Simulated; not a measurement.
# TiCo2: tests of the settings

Aim, for TiCo2: sweep the ratio of density to wavefunction cutoff.

Computed with an electronic-structure code (DFT r2SCAN, scalar-relativistic, plane waves, PAW, unless a step's input says otherwise).

2 further runs of the same task are left out: 1 that didn't finish, 1 set aside as unsound or not needed. Runs told in other sessions of the task aren't counted.

## (1) Starting point

Symmetry: Fd-3m, No. 227, cubic system. Conventional cell: a = 6.704 Å, b = 6.704 Å, c = 6.704 Å, α = 90.00°, β = 90.00°, γ = 90.00°. Ti (site symmetry -43m) is surrounded by 12 Co at 2.78 Å and 4 Ti at 2.90 Å. Around Co (site symmetry -3m) lie 6 Co at 2.37 Å and 6 Ti at 2.78 Å.

Structure file:

```xyz
6
Lattice="0.0000 3.3520 3.3520 3.3520 0.0000 3.3520 3.3520 3.3520 0.0000" Properties=species:S:1:pos:R:3 pbc="T T T"
Ti    3.3520    3.3520    3.3520
Ti    5.0280    5.0280    5.0280
Co    0.8380    0.8380    0.8380
Co    0.8380    2.5140    2.5140
Co    2.5140    2.5140    0.8380
Co    2.5140    0.8380    2.5140
```

The structure comes from the Crystallography Open Database; it is used as listed.

## (2) The base run, which the others are set against

Input file input.yaml:

```yaml
crystal:
  lattice:
    - [0.0, 3.352, 3.352]
    - [3.352, 0.0, 3.352]
    - [3.352, 3.352, 0.0]
  atoms:
    - { symbol: Ti, position: [0.5, 0.5, 0.5], spin: -0.75 }
    - { symbol: Ti, position: [0.75, 0.75, 0.75], spin: -0.75 }
    - { symbol: Co, position: [0.125, 0.125, 0.125], spin: 1.7 }
    - { symbol: Co, position: [0.625, 0.125, 0.125], spin: 1.7 }
    - { symbol: Co, position: [0.125, 0.125, 0.625], spin: 1.7 }
    - { symbol: Co, position: [0.125, 0.625, 0.125], spin: 1.7 }
basis:
  ecutwfc: 500
kpoints:
  mp_grid: { grid: [10, 10, 10] }
hamiltonian:
  xc: r2scan
scf:
  occupations: { method: gaussian, width: 0.1 }
output:
  forces: true
  stress: true
  eigenvalues: true
  populations: true
  write_density: true
  write_potential: true
  elf: true
  volumetric_format: npy
magnetization:
  spin_polarized: true
```

Its results, from an earlier run: -4256.0563 eV/atom at zero smearing, pressure -1.32 GPa, largest force 0.000 eV/Å, no gap on the mesh, site moments Ti -0.67 (×2), Co +1.55 (×4) μB, in 23 SCF cycles and 2.3 min.

## (3) Ratio of density to wavefunction cutoff: 2

Input file input.yaml:

```yaml
crystal:
  lattice:
    - [0.0, 3.352, 3.352]
    - [3.352, 0.0, 3.352]
    - [3.352, 3.352, 0.0]
  atoms:
    - { symbol: Ti, position: [0.5, 0.5, 0.5], spin: -0.73 }
    - { symbol: Ti, position: [0.75, 0.75, 0.75], spin: -0.73 }
    - { symbol: Co, position: [0.125, 0.125, 0.125], spin: 1.71 }
    - { symbol: Co, position: [0.625, 0.125, 0.125], spin: 1.71 }
    - { symbol: Co, position: [0.125, 0.125, 0.625], spin: 1.71 }
    - { symbol: Co, position: [0.125, 0.625, 0.125], spin: 1.71 }
basis:
  ecutwfc: 500
  ecutrho_ratio: 2
kpoints:
  mp_grid: { grid: [10, 10, 10] }
hamiltonian:
  xc: r2scan
scf:
  occupations: { method: gaussian, width: 0.1 }
output:
  forces: true
  stress: true
  eigenvalues: true
  populations: true
magnetization:
  spin_polarized: true
```

Started as:

```sh
> dft run input.yaml --threads 1 --pin off --max-ram 2560MiB --backend cpu --events-out ev --progress --plain --runs-dir out
```

What it wrote:

```text
Warning: basis.ecutrho_ratio = 2 (ecutrho = 1000 eV) is below the records' recommended 2000 eV
settings of this run that can trade accuracy for cost: basis.ecutrho_ratio < 4. Do not mix this run's numbers with those of runs without the same settings; the input reference describes each key
Warning: RAYON_NUM_THREADS=1 ignored (pool sized by the plan → 1); use --threads N
Engine: dft, x86_64-unknown-linux-gnu
Pseudopotentials: kind: paw
Pseudopotential: Ti, paw, valence charge 12, recommended cutoff 500 eV (meta_gga), Ti.paw
Pseudopotential: Co, paw, valence charge 17, recommended cutoff 500 eV (meta_gga), Co.paw
Functional definition: r2SCAN
  parameter k0 = 0.174
  parameter k1 = 0.065
  parameter a1 = 4.9479
  exchange = r2scan_x(k0 = k0, k1 = k1, a1 = a1)
  correlation = r2scan_c
Crystal: 6 atoms, lattice volume = 75.326 Å³
Basis set: ecut = 500 eV, 1917 PW (Γ), exchange–correlation on 120×120×120 points (64 copies of the dense FFT grid, shifted against one another)
Bands: 61, of which v1, the nominal top of the filled ones, is band 46 counted from 1 (45 counted from 0)
Symmetry: 48 space group operations
Space group: Fd-3m (ITA 227), of the structure as read, at distance tolerance 4.2e-5 Å
Magnetic group: BNS 227.128 (UNI 1630), of the structure as read, at distance tolerance 4.2e-5 Å
k-points: 47 of 1000
Non-local potential: Ti, projectors of the file, l = 0: 3, l = 1: 2, l = 2: 3, l = 3: 1
Non-local potential: Co, projectors of the file, l = 0: 3, l = 1: 2, l = 2: 3, l = 3: 1
PAW form: soft (Blöchl's): semilocal exchange-correlation on the pseudo side does not see the compensation charge
PAW frozen core: Ti, regenerated for the run's functional (the file was generated under x = pbe(κ = 0.804, μ = 0.2195149727645171), c = pbe(β = 0.06672455060314922))
PAW frozen core: Co, regenerated for the run's functional (the file was generated under x = pbe(κ = 0.804, μ = 0.2195149727645171), c = pbe(β = 0.06672455060314922))
PAW one-centre angular grid: Ti, 590 points (default); XC on 160 Gauss nodes
PAW one-centre angular grid: Co, 590 points (default); XC on 160 Gauss nodes
Initial density: superposition of atomic densities (chi_scale 0.1, normalization cell)
Starting moments: Σ|m| = 8.3 μB on 6 of 6 sites
Initial wavefunctions: pseudopotential atomic-orbital guess
Functional: x = r2scan, c = r2scan; τ floored in thin density (d = 2e-4 eV/Å³)
SCF iter   1: F=—  HF=-25535.988011 eV  |F-HF|=—  |Δ(HF+E_count)|=         —  Δρ=6.95e-2 (↑3.83e-2 ↓6.95e-2)  dr2=6.62e0  dr2_τ=4.43e-2  dr2_m=2.38e-1  M=4.821 μB ∫|m|=7.899 μB  β_m=1.00  ethr=3.10e-3  ⟨swp⟩=4.8  Hψ=16854  notcnv=0  defer=35
Mixer restart at iter 1: flushing history
preconditioner: auto → Kerker (q_TF=auto, 2.821 Å⁻¹)  [metal: Δε(μ)=0.027 eV  Ē_g=6.111 eV  σ=0.100 eV  W_gap=0.15  n_scr=26 (ndim 8)  ℏωp=28.4 eV  f_vac=0.000  D(μ)=4.74/eV (n_scr^D=58)]
spin=Collinear: Kerker preconditioning applied to the charge; magnetization (m = ρ↑ − ρ↓) channel mixes plain (no charge-response kernel on spin).
SCF iter   2: F=—  HF=-25534.104100 eV  |F-HF|=—  |Δ(HF+E_count)|=    1.88e0  Δρ=2.63e-2 (↑2.42e-2 ↓2.63e-2)  dr2=3.19e0  dr2_τ=5.39e-3  dr2_m=2.49e-2  M=4.601 μB ∫|m|=8.140 μB  β_m=1.00  ethr=3.10e-3  ⟨swp⟩=2.5  Hψ=9703  notcnv=0  defer=563  κ⁻¹=1.0e0(r=1)
SCF iter   3: F=—  HF=-25534.875003 eV  |F-HF|=—  |Δ(HF+E_count)|=   7.71e-1  Δρ=1.90e-2 (↑1.90e-2 ↓1.90e-2)  dr2=2.26e0  dr2_τ=6.83e-4  dr2_m=1.41e-3  M=4.447 μB ∫|m|=8.212 μB  β_m=1.00  ethr=3.10e-3  ⟨swp⟩=2.0  Hψ=6711  notcnv=0  defer=575  κ⁻¹=3.8e-2(r=2)
SCF iter   4: F=—  HF=-25536.261088 eV  |F-HF|=—  |Δ(HF+E_count)|=    1.39e0  Δρ=9.56e-3 (↑8.76e-3 ↓9.56e-3)  dr2=4.15e-1  dr2_τ=1.95e-4  dr2_m=6.41e-4  M=4.159 μB ∫|m|=8.178 μB  β_m=1.00  ethr=2.46e-3  ⟨swp⟩=3.1  Hψ=10066  notcnv=0  defer=584  κ⁻¹=6.4e-3(r=3)
SCF iter   5: F=—  HF=-25536.264650 eV  |F-HF|=—  |Δ(HF+E_count)|=   3.56e-3  Δρ=6.56e-3 (↑6.12e-3 ↓6.56e-3)  dr2=1.27e-1  dr2_τ=2.55e-4  dr2_m=9.32e-4  M=4.163 μB ∫|m|=8.130 μB  β_m=1.00  ethr=4.51e-4  ⟨swp⟩=2.3  Hψ=7370  notcnv=0  defer=522  κ⁻¹=3.6e-3(r=4)
SCF iter   6: F=—  HF=-25536.336645 eV  |F-HF|=—  |Δ(HF+E_count)|=         —  Δρ=5.75e-3 (↑2.75e-3 ↓5.75e-3)  dr2=3.04e-2  dr2_τ=1.61e-4  dr2_m=2.70e-3  M=4.157 μB ∫|m|=8.256 μB  β_m=1.00  ethr=1.39e-4  ⟨swp⟩=2.1  Hψ=10036  notcnv=0  defer=522
Mixer restart at iter 6: flushing history
SCF iter   7: F=—  HF=-25536.347223 eV  |F-HF|=—  |Δ(HF+E_count)|=   1.06e-2  Δρ=5.35e-3 (↑2.58e-3 ↓5.35e-3)  dr2=3.56e-2  dr2_τ=4.79e-5  dr2_m=1.62e-3  M=4.146 μB ∫|m|=8.354 μB  β_m=1.00  ethr=3.31e-5  ⟨swp⟩=1.0  Hψ=5754  notcnv=0  defer=517  κ⁻¹=1.0e0(r=1)
SCF iter   8: F=—  HF=-25536.335514 eV  |F-HF|=—  |Δ(HF+E_count)|=   1.17e-2  Δρ=6.96e-3 (↑3.01e-3 ↓6.96e-3)  dr2=4.80e-2  dr2_τ=1.22e-4  dr2_m=3.51e-3  M=4.152 μB ∫|m|=8.282 μB  β_m=1.00  ethr=3.31e-5  ⟨swp⟩=1.1  Hψ=5758  notcnv=0  defer=517  κ⁻¹=6.8e-1(r=2)
SCF iter   9: F=—  HF=-25536.356609 eV  |F-HF|=—  |Δ(HF+E_count)|=   2.11e-2  Δρ=1.55e-3 (↑1.05e-3 ↓1.55e-3)  dr2=4.22e-3  dr2_τ=5.99e-6  dr2_m=8.55e-5  M=4.144 μB ∫|m|=8.411 μB  β_m=1.00  ethr=3.31e-5  ⟨swp⟩=2.0  Hψ=8647  notcnv=0  defer=517  κ⁻¹=9.5e-4(r=3)
SCF iter  10: F=—  HF=-25536.356839 eV  |F-HF|=—  |Δ(HF+E_count)|=   2.30e-4  Δρ=7.25e-4 (↑5.42e-4 ↓7.25e-4)  dr2=2.86e-4  dr2_τ=8.37e-7  dr2_m=1.61e-5  M=4.144 μB ∫|m|=8.406 μB  β_m=1.00  ethr=4.58e-6  ⟨swp⟩=2.3  Hψ=8913  notcnv=0  defer=495  κ⁻¹=3.8e-4(r=4)
SCF iter  11: F=—  HF=-25536.357316 eV  |F-HF|=—  |Δ(HF+E_count)|=   4.77e-4  Δρ=5.54e-4 (↑3.29e-4 ↓5.54e-4)  dr2=1.32e-4  dr2_τ=6.32e-7  dr2_m=2.60e-5  M=4.141 μB ∫|m|=8.402 μB  β_m=1.00  ethr=3.11e-7  ⟨swp⟩=2.0  Hψ=8406  notcnv=0  defer=495  κ⁻¹=2.3e-4(r=5)
SCF iter  12: F=—  HF=-25536.357869 eV  |F-HF|=—  |Δ(HF+E_count)|=   5.53e-4  Δρ=5.59e-4 (↑2.01e-4 ↓5.59e-4)  dr2=3.04e-4  dr2_τ=1.29e-6  dr2_m=2.82e-5  M=4.138 μB ∫|m|=8.384 μB  β_m=1.00  ethr=1.43e-7  ⟨swp⟩=2.0  Hψ=9151  notcnv=0  defer=495  κ⁻¹=9.8e-5(r=6)
SCF iter  13: F=—  HF=-25536.357931 eV  |F-HF|=—  |Δ(HF+E_count)|=   6.17e-5  Δρ=3.83e-4 (↑1.60e-4 ↓3.83e-4)  dr2=1.10e-4  dr2_τ=5.85e-7  dr2_m=1.50e-5  M=4.137 μB ∫|m|=8.381 μB  β_m=1.00  ethr=1.43e-7  ⟨swp⟩=1.8  Hψ=6982  notcnv=0  defer=495  κ⁻¹=2.5e-5(r=7)
SCF iter  14: F=—  HF=-25536.358117 eV  |F-HF|=—  |Δ(HF+E_count)|=   1.86e-4  Δρ=1.60e-4 (↑1.35e-4 ↓1.60e-4)  dr2=4.68e-5  dr2_τ=2.93e-7  dr2_m=7.87e-7  M=4.135 μB ∫|m|=8.359 μB  β_m=1.00  ethr=1.20e-7  ⟨swp⟩=2.4  Hψ=9957  notcnv=0  defer=495  κ⁻¹=3.8e-6(r=8)
SCF iter  15: F=—  HF=-25536.358139 eV  |F-HF|=—  |Δ(HF+E_count)|=   2.12e-5  Δρ=3.89e-5 (↑2.92e-5 ↓3.89e-5)  dr2=1.21e-6  dr2_τ=5.31e-9  dr2_m=1.01e-7  M=4.136 μB ∫|m|=8.355 μB  β_m=1.00  ethr=5.09e-8  ⟨swp⟩=2.0  Hψ=7422  notcnv=0  defer=495  κ⁻¹=1.9e-6(r=8)
SCF iter  16: F=—  HF=-25536.358140 eV  |F-HF|=—  |Δ(HF+E_count)|=   1.42e-6  Δρ=3.19e-5 (↑2.27e-5 ↓3.19e-5)  dr2=1.37e-6  dr2_τ=3.24e-9  dr2_m=1.77e-8  M=4.137 μB ∫|m|=8.354 μB  β_m=1.00  ethr=1.32e-9  ⟨swp⟩=2.0  Hψ=8032  notcnv=0  defer=495  κ⁻¹=2.1e-6(r=8)
SCF iter  17: F=—  HF=-25536.358141 eV  |F-HF|=—  |Δ(HF+E_count)|=   1.14e-6  Δρ=2.24e-5 (↑1.30e-5 ↓2.24e-5)  dr2=7.21e-7  dr2_τ=6.31e-9  dr2_m=3.16e-8  M=4.137 μB ∫|m|=8.354 μB  β_m=1.00  ethr=1.32e-9  ⟨swp⟩=2.5  Hψ=8280  notcnv=0  defer=495  κ⁻¹=1.5e-6(r=8)
SCF iter  18: F=—  HF=-25536.358142 eV  |F-HF|=—  |Δ(HF+E_count)|=   3.98e-7  Δρ=2.21e-5 (↑1.29e-5 ↓2.21e-5)  dr2=6.23e-7  dr2_τ=4.44e-9  dr2_m=1.72e-8  M=4.137 μB ∫|m|=8.354 μB  β_m=1.00  ethr=7.83e-10  ⟨swp⟩=2.5  Hψ=10603  notcnv=0  defer=495  κ⁻¹=5.2e-6(r=8)
SCF iter  19: F=—  HF=-25536.358142 eV  |F-HF|=—  |Δ(HF+E_count)|=   1.94e-7  Δρ=8.20e-6 (↑3.64e-6 ↓8.20e-6)  dr2=4.82e-8  dr2_τ=3.30e-10  dr2_m=6.56e-9  M=4.137 μB ∫|m|=8.354 μB  β_m=1.00  ethr=6.77e-10  ⟨swp⟩=2.0  Hψ=7435  notcnv=0  defer=495  κ⁻¹=4.4e-6(r=8)
SCF iter  20: F=—  HF=-25536.358142 eV  |F-HF|=—  |Δ(HF+E_count)|=   5.13e-8  Δρ=3.61e-6 (↑3.61e-6 ↓2.97e-6)  dr2=2.60e-8  dr2_τ=1.26e-10  dr2_m=5.82e-10  M=4.137 μB ∫|m|=8.353 μB  β_m=1.00  ethr=5.23e-11  ⟨swp⟩=2.1  Hψ=10116  notcnv=0  defer=495  κ⁻¹=3.1e-6(r=8)
SCF iter  21: F=-25536.358142 eV  HF=-25536.358142 eV  |F-HF|=1.01e-8  |Δ(HF+E_count)|=   3.16e-9  Δρ=3.44e-6 (↑6.74e-7 ↓3.44e-6)  dr2=1.19e-8  dr2_τ=9.97e-11  dr2_m=1.99e-9  M=4.137 μB ∫|m|=8.353 μB  ethr=2.83e-11  ⟨swp⟩=8.4  Hψ=21308  notcnv=0
SCF 1 converged in 21 iterations: F = -25536.358142 eV  dr2 = 1.19e-8
this state was not tested for a lower state beside it, because the mixer in use, unlike msr1, does not test its closes by its own steps (another_mixer; see scf.mixing.algorithm and scf.lower_state_search)
SCF converged after 21 iterations
Magnetization: 4.1367 μB (48.0683 up, 43.9317 down)
Absolute magnetization: 8.3549 μB (∫|ρ↑−ρ↓|, with the PAW one-centre terms)
Spin contamination: 1.2108 ħ² per cell (⟨S²⟩ above its minimum at these occupations)
Per-site moments (μB) at R_I (Å): [(-0.665080318132561, 1.1464742744061027), (-0.6650803181325606, 1.1464742744061027), (1.554962901996461, 0.9777165463466391), (1.5549629019964617, 0.9777165463466391), (1.5549629019964606, 0.9777165463466391), (1.5549629019964606, 0.9777165463466391)]
Free energy (F): -25536.358142 eV
Harris-Foulkes:  -25536.358142 eV  (|F-HF|=1.01e-8)
Internal energy: -25536.337624 eV  (E = F + TS)
E sigma→0 (E₀):  -25536.347883 eV
Entropy (-TS):   -0.020518 eV (-3.420 meV/atom)
Fermi energy:    17.249194 eV
--- Per-component energies (eV) ---
  E_band       = -1452.040347
  E_kinetic    = 2367.435272
  E_local      = -14358.463263  (includes V_loc(G=0)·N_el)
  E_nonlocal   = 1827.342126
  E_hartree    = 6103.045517
  E_xc         = -820.304195
  E_vxc        = -1191.440612  (∫ρ·V_xc dr)
  E_paw        = -8202.763533  (= ΣΔE_a)
  E_vpaw       = -2380.703757  (= ΣTr[D̂ρ^β])
  E_aug_tail   = -0.053730  (compensation charges beyond the density's cutoff)
  E_vtau       = 77.761337  (kinetic-family band-sum trace: ∫τ·v_τ [+ j·A + Jᵃ·Aᵃ] dr)
  E_ewald      = -12450.888079
  E_core_change = -1.687739  (= ΣΔE_core)
  E_smearing   = -0.020518  (= −TS)
  E_closure    = 0.000000  (closes the sum)
  Σ components = -25536.358142   (vs F -25536.358142, Δ=0.00e0)
--- Forces (eV/Å), atoms counted from 1 ---
  atom   1  Ti    -0.00000000     0.00000000     0.00000000
  atom   2  Ti    -0.00000000     0.00000000    -0.00000000
  atom   3  Co    -0.00000000     0.00000000     0.00000000
  atom   4  Co    -0.00000000    -0.00000000    -0.00000000
  atom   5  Co    -0.00000000     0.00000000    -0.00000000
  atom   6  Co    -0.00000000     0.00000000    -0.00000000
  max |Σ_I F_I| component: 1.45e-18 eV/Å
--- Stress (GPa, compression-positive) ---
       -1.141782      -0.000000       0.000000
       -0.000000      -1.141782       0.000000
       -0.000000       0.000000      -1.141782
  P = ⅓ Tr σ = -1.1418 GPa (-11.418 kbar)
--- Band table (eV; the first three rows and the last of 94) ---
  k-point 0 ↑: bands = ["-83.0225", "-82.9587", "-82.9587", "-82.9587", "-45.0326", "-44.8944", "-44.8944", "-44.8944", "-44.8525", "-44.8525", "-44.7025", "-44.7025", "-44.7025", "-44.5926", "-44.5926", "-44.5926", "-42.0172", "-41.9357", "-17.2486", "-17.2486", "-17.2486", "-17.0673", "-17.0673", "-17.0673", "8.5272", "11.4424", "12.0532", "12.0532", "12.0532", "12.8618", "12.8618", "12.8618", "13.1384", "13.1384", "14.7829", "14.7829", "14.8047", "14.8047", "14.8047", "15.1539", "15.1539", "15.1539", "15.9353", "15.9353", "16.4456", "16.4456", "16.4456", "16.5333", "16.5333", "16.5333", "18.1396", "18.1396", "18.1396", "18.2523", "19.9088", "19.9088", "22.9866", "22.9866", "22.9866", "25.0211", "25.0211"]
  k-point 1 ↑: bands = ["-83.0214", "-82.9599", "-82.9587", "-82.9587", "-45.0257", "-44.8924", "-44.8914", "-44.8914", "-44.8510", "-44.8510", "-44.7058", "-44.7058", "-44.7025", "-44.6018", "-44.5938", "-44.5938", "-42.0155", "-41.9372", "-17.2506", "-17.2506", "-17.2481", "-17.0684", "-17.0653", "-17.0653", "8.6423", "11.4913", "12.0625", "12.0873", "12.0873", "12.8318", "12.8900", "12.8900", "13.1616", "13.1616", "14.6900", "14.6900", "14.7855", "14.7855", "14.8008", "15.0389", "15.0900", "15.0900", "15.8727", "15.8727", "16.3276", "16.3276", "16.4028", "16.4455", "16.8723", "16.8723", "17.4613", "18.1063", "18.1063", "18.8926", "19.8906", "19.8906", "22.3690", "22.8831", "22.8831", "25.0900", "25.0900"]
  k-point 2 ↑: bands = ["-83.0181", "-82.9632", "-82.9587", "-82.9587", "-45.0075", "-44.8852", "-44.8844", "-44.8844", "-44.8449", "-44.8449", "-44.7159", "-44.7159", "-44.7025", "-44.6283", "-44.5970", "-44.5970", "-42.0109", "-41.9414", "-17.2557", "-17.2557", "-17.2475", "-17.0707", "-17.0601", "-17.0601", "8.9784", "11.6146", "12.0965", "12.1836", "12.1836", "12.7500", "12.9636", "12.9636", "13.2412", "13.2412", "14.4361", "14.4361", "14.7255", "14.7450", "14.7450", "14.7904", "14.9519", "14.9519", "15.6006", "15.6006", "15.8062", "16.4453", "16.6290", "16.6290", "17.0752", "17.2081", "17.2081", "18.0218", "18.0218", "19.4676", "19.8552", "19.8552", "21.3764", "22.5469", "22.5469", "24.8216", "24.8216"]
  k-point 46 ↓: bands = ["-80.5216", "-80.5216", "-80.4865", "-80.4865", "-42.7391", "-42.7391", "-42.4881", "-42.4881", "-42.3943", "-42.3943", "-42.3430", "-42.3430", "-42.3386", "-42.3386", "-42.2759", "-42.2759", "-42.2050", "-42.2050", "-18.0613", "-18.0613", "-17.9235", "-17.9235", "-17.7850", "-17.7850", "11.5452", "11.5452", "12.7298", "12.7298", "14.0594", "14.0594", "14.2558", "14.2558", "14.8177", "14.8177", "15.0839", "15.0839", "15.2468", "15.2468", "15.6264", "15.6264", "15.8240", "15.8240", "16.7026", "16.7026", "17.7803", "17.7803", "17.8451", "17.8451", "18.1065", "18.1065", "18.5077", "18.5077", "19.2367", "19.2367", "19.3095", "19.3095", "19.5455", "19.5455", "22.9900", "22.9900", "26.2651"]
--- Löwdin populations: 6 sites ---
  site symbol       q [e]    m [muB]
     0     Ti     11.8266    -0.8270
     1     Ti     11.8266    -0.8270
     2     Co     16.7686     1.5356
     3     Co     16.7686     1.5356
     4     Co     16.7686     1.5356
     5     Co     16.7686     1.5356
  spilling = 0.013830 (of n_electrons = 92.000000)
settings of this run that can trade accuracy for cost: basis.ecutrho_ratio < 4. Do not mix this run's numbers with those of runs without the same settings; the input reference describes each key
```

It took 90 s on 1 thread of Oxide Virtual Turin-like (Zen 5), shared host; peak memory 0.85 GiB.

Result: -4256.0580 eV/atom at zero smearing, pressure -1.14 GPa and no gap on the mesh. Site moments in spheres: Ti -0.67 (×2), Co +1.55 (×4) μB; cell moment 4.14 μB. The log warns that the cutoff lies under the recommended one; that the state wasn't tested for a lower one.

(Continued in part 2 of 3.)
